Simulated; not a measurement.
**CH₂BFO: one molecule under many settings**

How do the results and run time of CH₂BFO respond when the settings are drawn wide?

The runs use an electronic-structure code, Gaussian basis; the settings change from run to run.

## 1. The relaxed structure

The structure was relaxed beforehand with PBE0-D4 in a triple-zeta def2 set.

SMILES `O=CBF`, 6 atoms, charge 0, spin multiplicity 1.

Atoms are counted from 1 here; the program's logs count them from 0.

Bond lengths: O1–C2 1.208 Å, C2–B3 1.604 Å, C2–H5 1.115 Å, B3–F4 1.315 Å, B3–H6 1.194 Å. Angles: O1–C2–B3 121.2°, O1–C2–H5 119.6°, B3–C2–H5 119.2°, C2–B3–F4 117.7°, C2–B3–H6 122.6°, F4–B3–H6 119.7°.

As a file:

```xyz
6

O     1.6154    0.5795   -0.5019
C     0.4713    0.2169   -0.6393
B    -0.4161   -0.2246    0.6214
F    -1.6538   -0.6078    0.3939
H     0.0209    0.1878   -1.6594
H     0.0044   -0.2160    1.7390
```

## 2. r2SCAN0/aug-cc-pVDZ

Options: multiplicity 3.

Input file in.yaml:

```yaml
crystal:
  periodic: [false, false, false]
  atoms:
    - {symbol: O, position_ang: [1.615432, 0.579543, -0.501858]}
    - {symbol: C, position_ang: [0.471303, 0.216934, -0.639265]}
    - {symbol: B, position_ang: [-0.416063, -0.224605, 0.621397]}
    - {symbol: F, position_ang: [-1.653761, -0.607753, 0.393931]}
    - {symbol: H, position_ang: [0.020936, 0.187850, -1.659390]}
    - {symbol: H, position_ang: [0.004354, -0.215970, 1.738985]}
basis:
  gaussian: {orbitals: aug-cc-pVDZ}
magnetization: {spin_polarized: true, initial_magnetization: 2}
hamiltonian: {xc: {name: r2SCAN0}}
```

Run with:

```sh
dft run in.yaml --threads 2 --pin off --events-out ev --progress --plain --max-ram 4352MiB
```

Log:

```text
Functional definition: r2SCAN0
  name "r2SCAN0"
  cite "Bursch, Neugebauer, Ehlert & Grimme, J. Chem. Phys. 156, 134105 (2022) doi:10.1063/5.0086040"
  cite "Furness, Kaplan, Ning, Perdew & Sun, J. Phys. Chem. Lett. 11, 8208 (2020) doi:10.1021/acs.jpclett.0c02405"
  cite "Furness, Kaplan, Ning, Perdew & Sun, J. Phys. Chem. Lett. 11, 9248 (2020) doi:10.1021/acs.jpclett.0c03077"
  parent r2scan
  parameter a = 0.25
  parameter k0 = 0.174
  parameter k1 = 0.065
  parameter a1 = 4.9479
  exchange = (1 - a)*r2scan_x(k0 = k0, k1 = k1, a1 = a1) + a*exact_x
  correlation = r2scan_c
915 factors; their error is unknown
mean field evaluation 1: about -6502.2403 eV, gradient 2.5e1 eV
mean field evaluation 2: about -6501.9453 eV, gradient 2.8e1 eV
mean field evaluation 4: about -6504.8839 eV, gradient 2.7e0 eV
mean field evaluation 8: about -6504.9284 eV, gradient 2.3e-1 eV
mean field evaluation 16: about -6504.9525 eV, gradient 9.6e-4 eV
mean field -6504.95251260 eV, -239.0525956228 hartree, gradient 8.1e-5 eV, S^2 2.012457; 0 other end points of the search recorded, 0 dependent functions left out
reference -6504.95253283 eV, -239.0525963664 hartree; 16, 14 occupied and 94, 96 virtual orbitals, 915 factors
Total energy: -6504.95253283 eV, -239.0525963664 hartree
```

Run time: 2.7 s. Hardware: 2 threads of Intel Xeon Platinum 8488C, shared host; peak memory 0.28 GiB.

⟨S²⟩ 2.012.

## 3. r2SCAN/6-31G*

This run has unrestricted orbitals.

Edit in.yaml of step 2 so:

```diff
@@ -10,4 +10,5 @@
 basis:
-  gaussian: {orbitals: aug-cc-pVDZ}
-magnetization: {spin_polarized: true, initial_magnetization: 2}
-hamiltonian: {xc: {name: r2SCAN0}}
+  gaussian: {orbitals: "6-31G*"}
+magnetization: {spin_polarized: true, initial_magnetization: 0}
+hamiltonian: {xc: {name: r2SCAN}}
+output: {forces: true}
```

Launched as before.

Log (excerpt; [...] marks lines left out):

```text
Functional definition: r2SCAN
  name "r2SCAN"
  cite "Furness, Kaplan, Ning, Perdew & Sun, J. Phys. Chem. Lett. 11, 8208 (2020) doi:10.1021/acs.jpclett.0c02405"
  cite "Furness, Kaplan, Ning, Perdew & Sun, J. Phys. Chem. Lett. 11, 9248 (2020) doi:10.1021/acs.jpclett.0c03077"
  parent r2scan
[...]
655 factors; their error is unknown
[...]
mean field -6506.51692538 eV, -239.1100867320 hartree, gradient 4.1e-5 eV, S^2 0.000000; 1 other end points of the search recorded, 0 dependent functions left out
[...]
reference -6506.51693046 eV, -239.1100869189 hartree; 15, 15 occupied and 49, 49 virtual orbitals, 655 factors
Total energy: -6506.51693046 eV, -239.1100869189 hartree
Atom 0 at     1.615432     0.579543    -0.501858 Å, force     1.140448     0.359140     0.152891 eV/Å
Atom 1 at     0.471303     0.216934    -0.639265 Å, force    -0.919108    -0.303972     0.005997 eV/Å
Atom 2 at    -0.416063    -0.224605     0.621397 Å, force     0.261376     0.083408     0.033673 eV/Å
Atom 3 at    -1.653761    -0.607753     0.393931 Å, force    -0.374493    -0.118839    -0.046871 eV/Å
Atom 4 at     0.020936     0.187850    -1.659390 Å, force    -0.137468    -0.020506    -0.217505 eV/Å
Atom 5 at     0.004354    -0.215970     1.738985 Å, force     0.029245     0.000770     0.071814 eV/Å
Dipole moment:    -0.300983    -0.098166    -0.012724 e Å
```

It took 1.5 s on 2 threads of Intel Xeon Platinum 8488C, shared host.

Largest force 1.205 eV/Å, dipole 1.52 D, ⟨S²⟩ 0.000.

## 4. PBEsol/def2-TZVPP

Set apart from the defaults: D4 dispersion, the search for lower states set to full.

Edit in.yaml of step 3 so:

```diff
@@ -10,5 +10,5 @@
 basis:
-  gaussian: {orbitals: "6-31G*"}
-magnetization: {spin_polarized: true, initial_magnetization: 0}
-hamiltonian: {xc: {name: r2SCAN}}
+  gaussian: {orbitals: def2-TZVPP}
+hamiltonian: {xc: {name: PBEsol}, dispersion: d4}
+scf: {lower_state_search: full}
 output: {forces: true}
```

Launched as before.

Log (excerpt; [...] marks lines left out):

```text
Functional definition: PBEsol
  name "PBEsol"
  cite "Perdew et al., Phys. Rev. Lett. 100, 136406 (2008) doi:10.1103/PhysRevLett.100.136406"
  cite "Perdew, Burke & Ernzerhof, Phys. Rev. Lett. 77, 3865 (1996) doi:10.1103/PhysRevLett.77.3865"
  parent pbesol
[...]
774 factors; their error is unknown
[...]
mean field -6482.77794940 eV, -238.2376954556 hartree, gradient 1.2e-5 eV, S^2 0.000000; 0 other end points of the search recorded, 0 dependent functions left out
[...]
reference -6482.77798556 eV, -238.2376967845 hartree; 15, 15 occupied and 137, 137 virtual orbitals, 774 factors
Total energy: -6482.80016144 eV, -238.2385117331 hartree
Atom 0 at     1.615432     0.579543    -0.501858 Å, force     0.891015     0.280713     0.117824 eV/Å
Atom 1 at     0.471303     0.216934    -0.639265 Å, force    -0.648784    -0.238217     0.207364 eV/Å
Atom 2 at    -0.416063    -0.224605     0.621397 Å, force     0.182659     0.079280    -0.155075 eV/Å
Atom 3 at    -1.653761    -0.607753     0.393931 Å, force    -0.326512    -0.102657    -0.049072 eV/Å
Atom 4 at     0.020936     0.187850    -1.659390 Å, force    -0.189931    -0.018196    -0.384437 eV/Å
Atom 5 at     0.004354    -0.215970     1.738985 Å, force     0.091552    -0.000923     0.263395 eV/Å
Dipole moment:    -0.280217    -0.090913    -0.015804 e Å
```

Wall time 1.1 s (2 threads of Intel Xeon Platinum 8488C, shared host).

Largest force 0.942 eV/Å, dipole 1.42 D.

## 5. B2PLYP/def2-SVPD

Set apart from the defaults: density fitting with cc-pVTZ-jkfit.

Edit in.yaml of step 4 so:

```diff
@@ -10,5 +10,4 @@
 basis:
-  gaussian: {orbitals: def2-TZVPP}
-hamiltonian: {xc: {name: PBEsol}, dispersion: d4}
-scf: {lower_state_search: full}
+  gaussian: {orbitals: def2-SVPD, fitting: {mean_field: cc-pVTZ-jkfit}}
+hamiltonian: {xc: {name: B2PLYP}}
 output: {forces: true}
```

Same command.

Log (excerpt; [...] marks lines left out):

```text
Functional definition: B2PLYP
  name "B2PLYP"
  cite "Grimme, J. Chem. Phys. 124, 034108 (2006) doi:10.1063/1.2148954"
  cite "Becke, Phys. Rev. A 38, 3098 (1988) doi:10.1103/PhysRevA.38.3098"
  cite "Lee, Yang & Parr, Phys. Rev. B 37, 785 (1988) doi:10.1103/PhysRevB.37.785"
[...]
376 factors; integrals over basis functions are off by at most 2.3e-1 eV
[...]
mean field -6494.72889018 eV, -238.6768844288 hartree, gradient 4.9e-6 eV, S^2 0.000000; 0 other end points of the search recorded, 0 dependent functions left out
4 core orbitals not correlated: weight in the atoms' cores, before any rotation towards them, 1.000 or more for the frozen orbitals, at most 0.000 for the correlated occupied ones
reference -6494.72904890 eV, -238.6768902615 hartree; 11, 11 occupied and 87, 87 virtual orbitals, 376 factors
second order -19.79053065 eV of doubles, -0.00000000 eV of singles
[...]
Total energy: -6500.07249217 eV, -238.8732581799 hartree
Atom 0 at     1.615432     0.579543    -0.501858 Å, force     1.043086     0.333427     0.097062 eV/Å
Atom 1 at     0.471303     0.216934    -0.639265 Å, force    -0.913624    -0.293893    -0.063578 eV/Å
Atom 2 at    -0.416063    -0.224605     0.621397 Å, force     0.429952     0.127392     0.135036 eV/Å
Atom 3 at    -1.653761    -0.607753     0.393931 Å, force    -0.522356    -0.160088    -0.112895 eV/Å
Atom 4 at     0.020936     0.187850    -1.659390 Å, force    -0.058103    -0.004752    -0.128419 eV/Å
Atom 5 at     0.004354    -0.215970     1.738985 Å, force     0.021046    -0.002085     0.072794 eV/Å
Dipole moment:    -0.289571    -0.094595    -0.010815 e Å
```

Run time: 2 s. Hardware: 2 threads of Intel Xeon Platinum 8488C, shared host.

Largest force 1.099 eV/Å, dipole 1.46 D.

## 6. r2SCAN50/ANO-RCC-VTZP

Options: charge -1, multiplicity 2, a grid of angular degree 47, D4 dispersion, the search for lower states set to off.

Edit in.yaml of step 5 so:

```diff
@@ -10,4 +10,6 @@
 basis:
-  gaussian: {orbitals: def2-SVPD, fitting: {mean_field: cc-pVTZ-jkfit}}
-hamiltonian: {xc: {name: B2PLYP}}
-output: {forces: true}
+  gaussian: {orbitals: ANO-RCC-VTZP, final_grid: {core_spheres: 20, valence_spheres: 16, degree: 47}}
+total_charge: -1
+magnetization: {spin_polarized: true, initial_magnetization: 1}
+hamiltonian: {xc: {name: r2SCAN50}, dispersion: d4}
+scf: {lower_state_search: off}
```

Same command.

Log (excerpt; [...] marks lines left out):

```text
Functional definition: r2SCAN50
  name "r2SCAN50"
  cite "Bursch, Neugebauer, Ehlert & Grimme, J. Chem. Phys. 156, 134105 (2022) doi:10.1063/5.0086040"
  cite "Furness, Kaplan, Ning, Perdew & Sun, J. Phys. Chem. Lett. 11, 8208 (2020) doi:10.1021/acs.jpclett.0c02405"
  cite "Furness, Kaplan, Ning, Perdew & Sun, J. Phys. Chem. Lett. 11, 9248 (2020) doi:10.1021/acs.jpclett.0c03077"
  parent r2scan
[...]
1169 factors; their error is unknown
[...]
mean field -6513.21509473 eV, -239.3562399156 hartree, gradient 2.8e-6 eV, S^2 0.764187; 0 other end points of the search recorded, 0 dependent functions left out
reference -6513.21511251 eV, -239.3562405690 hartree; 16, 15 occupied and 132, 133 virtual orbitals, 1169 factors
Total energy: -6513.24239256 eV, -239.3572430923 hartree
Relativity: scalar
Checks for a lower state left out: stability, starts, cluster_reference, orbital_swaps, neighbouring_geometries, increment
```

Run time: 4.4 s. Hardware: 2 threads of Intel Xeon Platinum 8488C, shared host; peak memory 0.4 GiB.

⟨S²⟩ 0.764.

## 7. r2SCAN50/6-31G*

This run has finite nuclei, high accuracy.

Edit in.yaml of step 6 so:

```diff
@@ -10,6 +10,5 @@
 basis:
-  gaussian: {orbitals: ANO-RCC-VTZP, final_grid: {core_spheres: 20, valence_spheres: 16, degree: 47}}
-total_charge: -1
-magnetization: {spin_polarized: true, initial_magnetization: 1}
-hamiltonian: {xc: {name: r2SCAN50}, dispersion: d4}
-scf: {lower_state_search: off}
+  gaussian: {orbitals: "6-31G*", nuclear_model: gaussian}
+hamiltonian: {xc: {name: r2SCAN50}}
+accuracy: high
+output: {forces: true}
```

The command is unchanged.

Log (excerpt; [...] marks lines left out):

```text
Functional definition: r2SCAN50
  name "r2SCAN50"
  cite "Bursch, Neugebauer, Ehlert & Grimme, J. Chem. Phys. 156, 134105 (2022) doi:10.1063/5.0086040"
  cite "Furness, Kaplan, Ning, Perdew & Sun, J. Phys. Chem. Lett. 11, 8208 (2020) doi:10.1021/acs.jpclett.0c02405"
  cite "Furness, Kaplan, Ning, Perdew & Sun, J. Phys. Chem. Lett. 11, 9248 (2020) doi:10.1021/acs.jpclett.0c03077"
  parent r2scan
[...]
1360 factors; integrals over basis functions are off by at most 3.2e-9 eV
[...]
mean field -6504.99499260 eV, -239.0541567342 hartree, gradient 8.9e-8 eV, S^2 0.000000; 0 other end points of the search recorded, 0 dependent functions left out
[...]
reference -6504.99499283 eV, -239.0541567425 hartree; 15, 15 occupied and 49, 49 virtual orbitals, 1360 factors
Total energy: -6504.99499283 eV, -239.0541567425 hartree
Atom 0 at     1.615432     0.579543    -0.501858 Å, force    -0.616993    -0.200907    -0.032535 eV/Å
Atom 1 at     0.471303     0.216934    -0.639265 Å, force     0.303711     0.123377    -0.183824 eV/Å
Atom 2 at    -0.416063    -0.224605     0.621397 Å, force    -0.138658    -0.050803     0.049985 eV/Å
Atom 3 at    -1.653761    -0.607753     0.393931 Å, force     0.367312     0.115378     0.049973 eV/Å
Atom 4 at     0.020936     0.187850    -1.659390 Å, force     0.164126     0.014260     0.335242 eV/Å
Atom 5 at     0.004354    -0.215970     1.738985 Å, force    -0.079497    -0.001304    -0.218841 eV/Å
Dipole moment:    -0.312136    -0.102091    -0.010696 e Å
```

Wall time 2.9 s (2 threads of Intel Xeon Platinum 8488C, shared host).

Largest force 0.650 eV/Å, dipole 1.58 D.

## 8. wB97X/6-31G*

Options: coordinates scaled by 1.25, the search for lower states set to full.

Input file in.yaml:

```yaml
crystal:
  periodic: [false, false, false]
  atoms:
    - {symbol: O, position_ang: [2.019290, 0.724429, -0.627323]}
    - {symbol: C, position_ang: [0.589129, 0.271167, -0.799081]}
    - {symbol: B, position_ang: [-0.520079, -0.280756, 0.776747]}
    - {symbol: F, position_ang: [-2.067201, -0.759691, 0.492414]}
    - {symbol: H, position_ang: [0.026171, 0.234813, -2.074238]}
    - {symbol: H, position_ang: [0.005442, -0.269962, 2.173732]}
basis:
  gaussian: {orbitals: "6-31G*"}
hamiltonian: {xc: {name: wB97X}}
scf: {lower_state_search: full}
output: {forces: true}
```

The command is unchanged.

Log (excerpt; [...] marks lines left out):

```text
Functional definition: wB97X
  name "wB97X"
  cite "Chai & Head-Gordon, J. Chem. Phys. 128, 084106 (2008) doi:10.1063/1.2834918"
  cite "Becke, J. Chem. Phys. 107, 8554 (1997) doi:10.1063/1.475007"
[...]
  # The coefficients of nought are those of the uniform gas.
[...]
      + exact_x_lr(omega)
[...]
      + integral(e_c_pw_opposite_spin*poly(b97_u_opposite, 1, cos1, cos2, cos3, cos4))
604 factors; integrals over basis functions are off by at most 1.1e-3 eV
145 factors; integrals over basis functions are off by at most 8.2e-6 eV
[...]
mean field -6501.81142762 eV, -238.9371628789 hartree, gradient 3.5e-5 eV, S^2 0.000000; 0 other end points of the search recorded, 0 dependent functions left out
[...]
reference -6501.81141095 eV, -238.9371622663 hartree; 15, 15 occupied and 49, 49 virtual orbitals, 604 factors
Total energy: -6501.81141095 eV, -238.9371622663 hartree
Atom 0 at     2.019290     0.724429    -0.627323 Å, force   -10.975412    -3.495304    -1.176283 eV/Å
Atom 1 at     0.589129     0.271167    -0.799081 Å, force     6.330224     2.089810     0.065362 eV/Å
Atom 2 at    -0.520079    -0.280756     0.776747 Å, force    -2.034909    -0.632891    -0.332029 eV/Å
Atom 3 at    -2.067201    -0.759691     0.492414 Å, force     6.216123     1.939963     1.006621 eV/Å
Atom 4 at     0.026171     0.234813    -2.074238 Å, force     1.993794     0.156742     4.275635 eV/Å
Atom 5 at     0.005442    -0.269962     2.173732 Å, force    -1.529820    -0.058321    -3.839306 eV/Å
Dipole moment:    -0.282553    -0.100642     0.061138 e Å
```

Run time: 1.6 s. Hardware: 2 threads of Intel Xeon Platinum 8488C, shared host.

Largest force 11.578 eV/Å, dipole 1.47 D.

## 9. B3LYP/pcseg-2

Set apart from the defaults: charge -1, multiplicity 2, D3(BJ) dispersion.

Input file in.yaml:

```yaml
crystal:
  periodic: [false, false, false]
  atoms:
    - {symbol: O, position_ang: [1.615432, 0.579543, -0.501858]}
    - {symbol: C, position_ang: [0.471303, 0.216934, -0.639265]}
    - {symbol: B, position_ang: [-0.416063, -0.224605, 0.621397]}
    - {symbol: F, position_ang: [-1.653761, -0.607753, 0.393931]}
    - {symbol: H, position_ang: [0.020936, 0.187850, -1.659390]}
    - {symbol: H, position_ang: [0.004354, -0.215970, 1.738985]}
basis:
  gaussian: {orbitals: pcseg-2}
total_charge: -1
magnetization: {spin_polarized: true, initial_magnetization: 1}
hamiltonian: {xc: {name: B3LYP}, dispersion: d3bj}
```

Launched as before.

Log (excerpt; [...] marks lines left out):

```text
Functional definition: B3LYP
  name "B3LYP"
  cite "Stephens, Devlin, Chabalowski & Frisch, J. Phys. Chem. 98, 11623 (1994) doi:10.1021/j100096a001"
  cite "Becke, Phys. Rev. A 38, 3098 (1988) doi:10.1103/PhysRevA.38.3098"
  cite "Lee, Yang & Parr, Phys. Rev. B 37, 785 (1988) doi:10.1103/PhysRevB.37.785"
  cite "Vosko, Wilk & Nusair, Can. J. Phys. 58, 1200 (1980) doi:10.1139/p80-159"
[...]
751 factors; their error is unknown
[...]
mean field -6513.79541788 eV, -239.3775663981 hartree, gradient 4.8e-5 eV, S^2 0.754014; 0 other end points of the search recorded, 0 dependent functions left out
reference -6513.79565958 eV, -239.3775752804 hartree; 16, 15 occupied and 132, 133 virtual orbitals, 751 factors
Total energy: -6513.92534296 eV, -239.3823410567 hartree
```

Run time: 1.9 s. Hardware: 2 threads of Intel Xeon Platinum 8488C, shared host; peak memory 0.28 GiB.

⟨S²⟩ 0.754.

## 10. wB97X/def2-SVP

Edit in.yaml of step 9 so:

```diff
@@ -10,5 +10,4 @@
 basis:
-  gaussian: {orbitals: pcseg-2}
-total_charge: -1
-magnetization: {spin_polarized: true, initial_magnetization: 1}
-hamiltonian: {xc: {name: B3LYP}, dispersion: d3bj}
+  gaussian: {orbitals: def2-SVP}
+hamiltonian: {xc: {name: wB97X}}
+output: {forces: true}
```

Same command.

Log (excerpt; [...] marks lines left out):

```text
Functional definition: wB97X
  name "wB97X"
  cite "Chai & Head-Gordon, J. Chem. Phys. 128, 084106 (2008) doi:10.1063/1.2834918"
  cite "Becke, J. Chem. Phys. 107, 8554 (1997) doi:10.1063/1.475007"
[...]
  # The coefficients of nought are those of the uniform gas.
[...]
      + exact_x_lr(omega)
[...]
      + integral(e_c_pw_opposite_spin*poly(b97_u_opposite, 1, cos1, cos2, cos3, cos4))
648 factors; integrals over basis functions are off by at most 1.2e-3 eV
160 factors; integrals over basis functions are off by at most 1.5e-5 eV
[...]
mean field -6503.47881948 eV, -238.9984383998 hartree, gradient 4.3e-5 eV, S^2 0.000000; 0 other end points of the search recorded, 0 dependent functions left out
[...]
reference -6503.47879802 eV, -238.9984376111 hartree; 15, 15 occupied and 51, 51 virtual orbitals, 648 factors
Total energy: -6503.47879802 eV, -238.9984376111 hartree
Atom 0 at     1.615432     0.579543    -0.501858 Å, force     0.195484     0.057014     0.061305 eV/Å
Atom 1 at     0.471303     0.216934    -0.639265 Å, force     0.025848     0.004184     0.046521 eV/Å
Atom 2 at    -0.416063    -0.224605     0.621397 Å, force     0.085040     0.045269    -0.139192 eV/Å
Atom 3 at    -1.653761    -0.607753     0.393931 Å, force    -0.269179    -0.086565    -0.025157 eV/Å
Atom 4 at     0.020936     0.187850    -1.659390 Å, force    -0.132277    -0.018231    -0.222576 eV/Å
Atom 5 at     0.004354    -0.215970     1.738985 Å, force     0.095084    -0.001670     0.279098 eV/Å
Dipole moment:    -0.287219    -0.094010    -0.009311 e Å
```

Run time: 1.6 s. Hardware: 2 threads of Intel Xeon Platinum 8488C, shared host.

Largest force 0.295 eV/Å, dipole 1.45 D.

## 11. All runs side by side

| level | charge | multiplicity | geometry | functions | energy (eV) | time |
| --- | --- | --- | --- | --- | --- | --- |
| r2SCAN0/aug-cc-pVDZ | 0 | 3 | relaxed | 110 | -6504.953 | 2.7 s |
| r2SCAN/6-31G* | 0 | 1 | relaxed | 64 | -6506.517 | 1.5 s |
| PBEsol/def2-TZVPP | 0 | 1 | relaxed | 152 | -6482.800 | 1.1 s |
| B2PLYP/def2-SVPD | 0 | 1 | relaxed | 102 | -6500.072 | 2 s |
| r2SCAN50/ANO-RCC-VTZP | -1 | 2 | relaxed | 148 | -6513.242 | 4.4 s |
| r2SCAN50/6-31G* | 0 | 1 | relaxed | 64 | -6504.995 | 2.9 s |
| wB97X/6-31G* | 0 | 1 | scaled | 64 | -6501.811 | 1.6 s |
| B3LYP/pcseg-2 | -1 | 2 | relaxed | 148 | -6513.925 | 1.9 s |
| wB97X/def2-SVP | 0 | 1 | relaxed | 66 | -6503.479 | 1.6 s |

## 12. What came out

| quantity | value |
| --- | --- |
| runs | 9 |
| quickest | PBEsol/def2-TZVPP, 1.1 s |
| slowest | r2SCAN50/ANO-RCC-VTZP, 4.4 s |
| spread of total energies, same state and geometry | 23.7 eV |
| dipole, same state and geometry | 1.42 to 1.58 D |

**Reading.** r2SCAN50/ANO-RCC-VTZP took 4 times as long as PBEsol/def2-TZVPP. The jobs differ in tasks and options as well as level. Total energies at one charge and spin differ by 24 eV between levels, so only differences within one level mean anything. At the PBE0-D4/def2-TZVP geometry and in the same state, runs without warnings or point charges leave forces up to 1.21 eV/Å (r2SCAN/6-31G*), against 11.6 eV/Å where the atoms were moved. At that geometry and state the dipole changes by 11 % between the lowest and highest value.
